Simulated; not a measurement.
# Y2InNi2: one candidate structure, part 3 of 3

Where does Y2InNi2 go from the start given, structure listed in a database for this formula (P4/mbm, No. 127)?

DFT PBE, scalar-relativistic, plane waves, PAW. The steps go on from the part before.

**4. Variant: occupations.method tetrahedron, width left out**

input.yaml

```yaml
crystal:
  lattice:
    - [7.4298692576, 0.0, 0.0]
    - [0.0, 7.4298692576, 0.0]
    - [0.0, 0.0, 3.6628599322]
  atoms:
    - { symbol: "Y", position: [0.1765374991, 0.6765374991, 0.5] }
    - { symbol: "Y", position: [0.8234625009, 0.3234625009, 0.5] }
    - { symbol: "Y", position: [0.3234625009, 0.1765374991, 0.5] }
    - { symbol: "Y", position: [0.6765374991, 0.8234625009, 0.5] }
    - { symbol: In, position: [0.5, 0.5, 0.0] }
    - { symbol: In, position: [0.0, 0.0, 0.0] }
    - { symbol: Ni, position: [0.6178291622, 0.1178291622, 0.0] }
    - { symbol: Ni, position: [0.3821708378, 0.8821708378, 0.0] }
    - { symbol: Ni, position: [0.8821708378, 0.6178291622, 0.0] }
    - { symbol: Ni, position: [0.1178291622, 0.3821708378, 0.0] }
basis:
  ecutwfc: 420
kpoints:
  mp_grid: { grid: [6, 6, 10] }
hamiltonian:
  xc: pbe
scf:
  occupations: { method: tetrahedron }
output:
  forces: true
  eigenvalues: true
  stress: true
```

Launch:

```
dft run input.yaml --threads 1 --pin off --max-ram 2560MiB --backend cpu --events-out ev --progress --plain --runs-dir out
```

Log (excerpt; [...] marks lines left out):

```text
Warning: output.forces, output.stress, relax.cell or npt_langevin: where a Kohn–Sham band that disperses or a degenerate level is filled in part under the method tetrahedron, the forces or the stress that this run publishes need not agree with its energy (scf.occupations.method in the [...]
Warning: RAYON_NUM_THREADS=1 ignored (pool sized by the plan → 1); use --threads N
[...]
Pseudopotentials: kind: paw
Pseudopotential: Y, paw, valence charge 11, recommended cutoff 420 eV (normal), Y.paw
Pseudopotential: In, paw, valence charge 13, recommended cutoff 420 eV (normal), In.paw
[...]
  atom   2  Y     -0.00600190    -0.00600190     0.00000000
  atom   3  Y     -0.00600190     0.00600190     0.00000000
  atom   4  Y      0.00600190    -0.00600190     0.00000000
  atom   5  In    -0.00000000    -0.00000000     0.00000000
  atom   6  In    -0.00000000     0.00000000     0.00000000
  atom   7  Ni    -0.00275589    -0.00275589     0.00000000
  atom   8  Ni     0.00275589     0.00275589     0.00000000
[...]
--- Stress (GPa, compression-positive) ---
        0.080316       0.000000       0.000000
        0.000000       0.080316       0.000000
        0.000000       0.000000      -0.152734
  P = ⅓ Tr σ = 0.0026 GPa (0.026 kbar)
--- Band table (eV; the first three rows and the last of 60) ---
[...]
```

Run time: 2.1 min. Hardware: 1 thread of Arm Neoverse N1, shared host; peak memory 0.92 GiB.

```
    run     ending        energy change  pressure (GPa)  gap (eV)  force (eV/Å)  cycles     time
 step 3  converged                    0             0.0      0.00          0.01       -   13 min
variant  converged  +0.2 meV/atom (σ→0)             0.0      0.00          0.01       9  2.1 min
```

Changing the smearing leaves the energy as it was (+0.2 meV/atom).

**5. Results**

This closing draws on all 3 parts. Changes of volume or cell count from the first structure of part 1.

Formation energies count from the elements, computed with the same settings in runs not shown here.

| quantity | value |
| --- | --- |
| cell | a = 7.430 Å, b = 7.430 Å, c = 3.663 Å, α = 90.00°, β = 90.00°, γ = 90.00° |
| space group | P4/mbm (No. 127) |
| volume | 20.22 Å³/atom |
| gap on the mesh | none (metal) |
| formation energy from the elements | -0.515 eV/atom |

**Reading.** The space group stayed P4/mbm, and from the first guess the volume went from 19.66 to 20.22 Å³/atom. With -0.51 eV/atom it lies under the elements, which doesn't yet make it stable against other compounds of them. A spin-polarised run here lost its starting moments, which speaks against magnetism, though one start doesn't rule it out.
